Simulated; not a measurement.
# The first electron to leave Sr

Sr stands in [Kr] 5s2. From which sub-shell is an electron easiest to take? Each removal is a run of its own. The parent's configuration is the lowest that an earlier search found at this level.

The numbers are computed with a radial shooting solver on a logarithmic mesh, Libxc functionals (scalar-relativistic Kohn-Sham, PBE, spin-polarised, spherical densities, finite nucleus; open shells are filled with parallel spins first), except any that are marked as measured or tabulated.

2 further runs of the same task are left out: 2 set aside as unsound or not needed.

### 1 Starting point

```
element            : strontium (Z = 38)
charge             : 0
electrons          : 38
configuration      : [Kr] 5s2
nuclear rms radius : 4.224 fm
```

The outer shells:

Sr
```
[Kr] core
5s [↑↓]
```

### 2 The parent, Sr

Input:

```text
Z 38
configuration [Kr] 5s2
relativity scalar-relativistic
functional pbe,pbe
spin polarised
nucleus finite rms 4.224 fm
c 137.035999084
```

### 3 Remove 5s: [Kr] 5s1

Settings, as their differences from step 2:

```diff
@@ -1,3 +1,3 @@
 Z 38
-configuration [Kr] 5s2
+configuration [Kr] 5s1
 relativity scalar-relativistic
```

### 4 Remove 4p: [Ar] 3d10 4s2 4p5 5s2

Settings, as their differences from step 3:

```diff
@@ -1,3 +1,3 @@
 Z 38
-configuration [Kr] 5s1
+configuration [Ar] 3d10 4s2 4p5 5s2
 relativity scalar-relativistic
```

### 5 Remove 4s: [Ar] 3d10 4s1 4p6 5s2

Input:

```text
Z 38
configuration [Ar] 3d10 4s1 4p6 5s2
relativity scalar-relativistic
functional pbe,pbe
spin polarised
nucleus finite rms 4.224 fm
c 137.035999084
```

### 6 Remove 3d: [Ar] 3d9 4s2 4p6 5s2

Input:

```text
Z 38
configuration [Ar] 3d9 4s2 4p6 5s2
relativity scalar-relativistic
functional pbe,pbe
spin polarised
nucleus finite rms 4.224 fm
c 137.035999084
```

### 7 Ion rearranged (move 5s to 5p after a removal): [Kr] 5p1

Input:

```text
Z 38
configuration [Kr] 5p1
relativity scalar-relativistic
functional pbe,pbe
spin polarised
nucleus finite rms 4.224 fm
c 137.035999084
```

### 8 Ion rearranged (move 5s to 4d after a removal): [Kr] 4d1

Settings, as their differences from step 7:

```diff
@@ -1,3 +1,3 @@
 Z 38
-configuration [Kr] 5p1
+configuration [Kr] 4d1
 relativity scalar-relativistic
```

What does the calculation give? Wanted: for each run, case; final configuration; Δ-SCF; −ε of the level emptied.

**Answer**, as computed:

| case | final configuration | Δ-SCF (eV) | −ε of the level emptied (eV) |
| --- | --- | --- | --- |
| remove 5s | [Kr] 5s1 | 5.699 | 3.526 |
| ion rearranged (move 5s to 4d after a removal) | [Kr] 4d1 | 7.488 | - |
| ion rearranged (move 5s to 5p after a removal) | [Kr] 5p1 | 8.654 | - |
| remove 4p | [Ar] 3d10 4s2 4p5 5s2 | 28.050 | 22.822 |
| remove 4s | [Ar] 3d10 4s1 4p6 5s2 | 46.716 | 40.900 |
| remove 3d | [Ar] 3d9 4s2 4p6 5s2 | 141.78 | 128.02 |

Removal from 5s costs least (5.699 eV), ahead of 4p (28.050 eV). 5s is also the highest occupied level of the parent. NIST lists 5.695 eV (measured), between the same two configurations. 

**Sources of the measured values.**

From NIST: ionisation energy of Sr 5.69487 eV.

Run times: 7 timed runs behind this took 0.15 to 3 s of wall time each (median 0.16 s), on one thread (processor not recorded).
